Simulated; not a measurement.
# C3H9MgN: inputs that go wrong

Aim: try 3 inputs for C3H9MgN as typed, read how each ends, and find what has to change.

Computed with an electronic-structure code, Gaussian basis. Level: the settings change from run to run.

## (1) The geometry

An earlier PBE0-D4 in a triple-zeta def2 set relaxation fixed the geometry.

14 atoms, charge 0, spin multiplicity 1.

Atoms are counted from 1 here; the program's logs count them from 0.

Bond lengths: C1–C2 1.528 Å, C1–H6 1.101 Å, C1–H7 1.095 Å, C1–H8 1.096 Å, C2–C3 1.528 Å, C2–Mg4 2.112 Å, C2–H9 1.099 Å, C3–H10 1.095 Å, C3–H11 1.101 Å, C3–H12 1.096 Å, Mg4–N5 1.893 Å, N5–H13 1.010 Å, N5–H14 1.010 Å. Angles: C2–C1–H6 111.6°, C2–C1–H7 112.7°, C2–C1–H8 112.0°, H6–C1–H7 106.9°, H6–C1–H8 106.2°, H7–C1–H8 107.1°, C1–C2–C3 110.3°, C1–C2–Mg4 112.9°, C1–C2–H9 107.4°, C3–C2–Mg4 113.0°, C3–C2–H9 107.4°, Mg4–C2–H9 105.5°, C2–C3–H10 112.7°, C2–C3–H11 111.6°, C2–C3–H12 112.0°, H10–C3–H11 106.9°, H10–C3–H12 107.0°, H11–C3–H12 106.2° and more.

## (2) Try 1

The input, in.yaml:

```yaml
crystal:
  periodic: [false, false, false]
  atoms:
    - {symbol: C, position_ang: [-0.575944, 0.528078, 1.666413]}
    - {symbol: C, position_ang: [0.505179, 0.327135, 0.481711]}
    - {symbol: C, position_ang: [1.283094, -0.929676, 0.766454]}
    - {symbol: Mg, position_ang: [-0.420752, 0.252345, -1.411522]}
    - {symbol: N, position_ang: [-1.312757, 0.212571, -3.091682]}
    - {symbol: H, position_ang: [-0.029649, 0.544041, 2.605558]}
    - {symbol: H, position_ang: [-1.088440, 1.449345, 1.543750]}
    - {symbol: H, position_ang: [-1.257457, -0.270548, 1.686555]}
    - {symbol: H, position_ang: [1.224925, 1.159120, 0.503101]}
    - {symbol: H, position_ang: [2.068232, -1.042579, 0.064730]}
    - {symbol: H, position_ang: [1.793286, -0.873255, 1.756336]}
    - {symbol: H, position_ang: [0.715300, -1.828213, 0.785766]}
    - {symbol: H, position_ang: [-0.963953, -0.287009, -3.913476]}
    - {symbol: H, position_ang: [-2.099335, 0.677428, -3.380199]}
basis:
  gaussian: {orbitals: cc-pVTZ}
total_charge: -3
magnetization: {spin_polarized: true, initial_magnetization: 1}
hamiltonian: {xc: {name: r2SCAN0}, dispersion: d3bj}
accuracy: high
scf: {lower_state_search: light}
output: {forces: true}
```

Started as:

```sh
dft run in.yaml --threads 4 --pin off --events-out ev --progress --plain --max-ram 10444MiB
```

The program printed:

```text
Warning: the engine holds no damping parameters fitted to this dispersion correction and functional, so the run takes those fitted to r2scan0 beside the three-body term, which d3bj leaves out (hamiltonian.dispersion, under Limitations)
Functional definition: r2SCAN0
  name "r2SCAN0"
  cite "Bursch, Neugebauer, Ehlert & Grimme, J. Chem. Phys. 156, 134105 (2022) doi:10.1063/5.0086040"
  cite "Furness, Kaplan, Ning, Perdew & Sun, J. Phys. Chem. Lett. 11, 8208 (2020) doi:10.1021/acs.jpclett.0c02405"
  cite "Furness, Kaplan, Ning, Perdew & Sun, J. Phys. Chem. Lett. 11, 9248 (2020) doi:10.1021/acs.jpclett.0c03077"
  parent r2scan
  parameter a = 0.25
  parameter k0 = 0.174
  parameter k1 = 0.065
  parameter a1 = 4.9479
  exchange = (1 - a)*r2scan_x(k0 = k0, k1 = k1, a1 = a1) + a*exact_x
  correlation = r2scan_c
5061 factors; integrals over basis functions are off by at most 6.7e-8 eV
mean field evaluation 1: about -10171.4701 eV, gradient 2.5e1 eV
mean field evaluation 2: about -10136.1243 eV, gradient 7.0e1 eV
mean field evaluation 4: about -10176.8867 eV, gradient 5.5e0 eV
mean field evaluation 8: about -10177.3343 eV, gradient 4.9e-1 eV
mean field evaluation 16: about -10177.4186 eV, gradient 1.5e-1 eV
mean field evaluation 32: about -10177.4743 eV, gradient 4.9e-4 eV
mean field evaluation 64: about -10177.4513 eV, gradient 3.6e-1 eV
mean field evaluation 96: about -10177.4394 eV, gradient 1.9e-1 eV
Error: SIGTERM received: run cancelled behind 127 evaluations of the mean field
```

It took 91 s on 4 threads of AMD EPYC 9R45, shared host.

What is wrong: The run hit its time limit. The charge is far from anything that the molecule holds. The typed spin has to follow the charge. Its coordinates are also moved off the relaxed structure (shortest distance 0.96 Å, against 1.01 Å), and have to be restored too. It asks for charge -3; the species has 0. Fix: type the charge that the molecule really has.

## (3) Try 2

The input, in.yaml:

```yaml
crystal:
  periodic: [true, true, true]
  atoms:
    - {symbol: C, position_ang: [-0.520721, 0.533748, 1.633883]}
    - {symbol: C, position_ang: [0.477558, 0.307227, 0.499954]}
    - {symbol: C, position_ang: [1.325469, -0.931824, 0.781508]}
    - {symbol: Mg, position_ang: [-0.437613, 0.264998, -1.402580]}
    - {symbol: N, position_ang: [-1.262385, 0.226898, -3.106332]}
    - {symbol: H, position_ang: [-0.018069, 0.585646, 2.611691]}
    - {symbol: H, position_ang: [-1.087876, 1.462987, 1.518721]}
    - {symbol: H, position_ang: [-1.250107, -0.280951, 1.706926]}
    - {symbol: H, position_ang: [1.155367, 1.172576, 0.480342]}
    - {symbol: H, position_ang: [2.116632, -1.080368, 0.039641]}
    - {symbol: H, position_ang: [1.816818, -0.871434, 1.764565]}
    - {symbol: H, position_ang: [0.722466, -1.846834, 0.795774]}
    - {symbol: H, position_ang: [-0.923114, -0.249802, -3.929026]}
    - {symbol: H, position_ang: [-2.127325, 0.678030, -3.366263]}
basis:
  gaussian: {orbitals: cc-pVTZ-DK, point_charges: [{charge: -1.00, position_ang: [4.805, 0.728, 0.712]}]}
hamiltonian: {xc: {name: CAM-B3LYP}}
output: {forces: true}
```

The command is unchanged.

The program printed:

```text
Error: YAML parse error: error: line 2 column 3: crystal: missing field `lattice` (a structure is typed as `lattice` and `atoms`, a molecule's as `atoms` in Å alone, or read from a run's directory, `checkpoint`)
 --> <input>:2:3
  |
1 | crystal:
2 |   periodic: [true, true, true]
  |   ^ crystal: missing field `lattice` (a structure is typed as `lattice` and `atoms`, a molecule's as `atoms` in Å alone, or read from a run's directory, `checkpoint`)
3 |   atoms:
4 |     - {symbol: C, position_ang: [-0.520721, 0.533748, 1.633883]}
  |
```

Wall time 0.05 s (4 threads of AMD EPYC 9R45, shared host).

Diagnosis: The program refused the input. The molecule is marked periodic without a cell. Fix: set periodic to false, or give a lattice, and remove the point charge.

## (4) Try 3

The input, in.yaml:

```yaml
crystal:
  periodic: [false, false, false]
  atoms:
    - {symbol: C, position_ang: [-0.520721, 0.533748, 1.633883]}
    - {symbol: C, position_ang: [0.477558, 0.307227, 0.499954]}
    - {symbol: C, position_ang: [1.325469, -0.931824, 0.781508]}
    - {symbol: Mg, position_ang: [-0.437613, 0.264998, -1.402580]}
    - {symbol: N, position_ang: [-1.262385, 0.226898, -3.106332]}
    - {symbol: H, position_ang: [-0.018069, 0.585646, 2.611691]}
    - {symbol: H, position_ang: [-1.087876, 1.462987, 1.518721]}
    - {symbol: H, position_ang: [-1.250107, -0.280951, 1.706926]}
    - {symbol: H, position_ang: [1.155367, 1.172576, 0.480342]}
    - {symbol: H, position_ang: [2.116632, -1.080368, 0.039641]}
    - {symbol: H, position_ang: [1.816818, -0.871434, 1.764565]}
    - {symbol: H, position_ang: [0.722466, -1.846834, 0.795774]}
    - {symbol: H, position_ang: [-0.923114, -0.249802, -3.929026]}
    - {symbol: H, position_ang: [-2.127325, 0.678030, -3.366263]}
basis:
  gaussian: {orbitals: ANO-RCC-VTZP, fitting: {mean_field: def2-universal-jkfit}}
hamiltonian: {xc: {name: HF}, dispersion: d2}
accuracy: high
scf: {lower_state_search: full}
```

The command is unchanged.

The program printed:

```text
Error: YAML parse error: error: line 20 column 43: hamiltonian.dispersion: `d2` is not `none`, `rvv10`, `d3bj`, `d3bjatm`, `d4` or a map `{method: …, s8: …, a1: …, a2_bohr: …}` (numbers without units, a2 in bohr) or `{method: …, functional: …}`
  --> <input>:20:43
   |
18 | basis:
19 |   gaussian: {orbitals: ANO-RCC-VTZP, fitting: {mean_field: def2-universal-jkfit}}
20 | hamiltonian: {xc: {name: HF}, dispersion: d2}
   |                                           ^ hamiltonian.dispersion: `d2` is not `none`, `rvv10`, `d3bj`, `d3bjatm`, `d4` or a map `{method: …, s8: …, a1: …, a2_bohr: …}` (numbers without units, a2 in bohr) or `{method: …, functional: …}`
21 | accuracy: high
22 | scf: {lower_state_search: full}
   |
```

It took 0.05 s on 4 threads of AMD EPYC 9R45, shared host.

What is wrong: Refused before any calculation. d2 isn't among the dispersion terms that the program offers. Fix: name d3bj, d3bjatm, d4 or rvv10, or leave the key out.

## (5) How the tries ended

```tsv
try	level	ended	cause	time
1	r2SCAN0/cc-pVTZ	timeout	the charge is far from anything that the molecule holds	91 s
2	CAM-B3LYP/cc-pVTZ-DK	refused	the molecule is marked periodic without a cell	0.05 s
3	HF/ANO-RCC-VTZP	refused	d2 isn't among the dispersion terms that the program offers	0.05 s
```

In words: 1 timeout, 2 refused. A refusal costs next to no computing time.
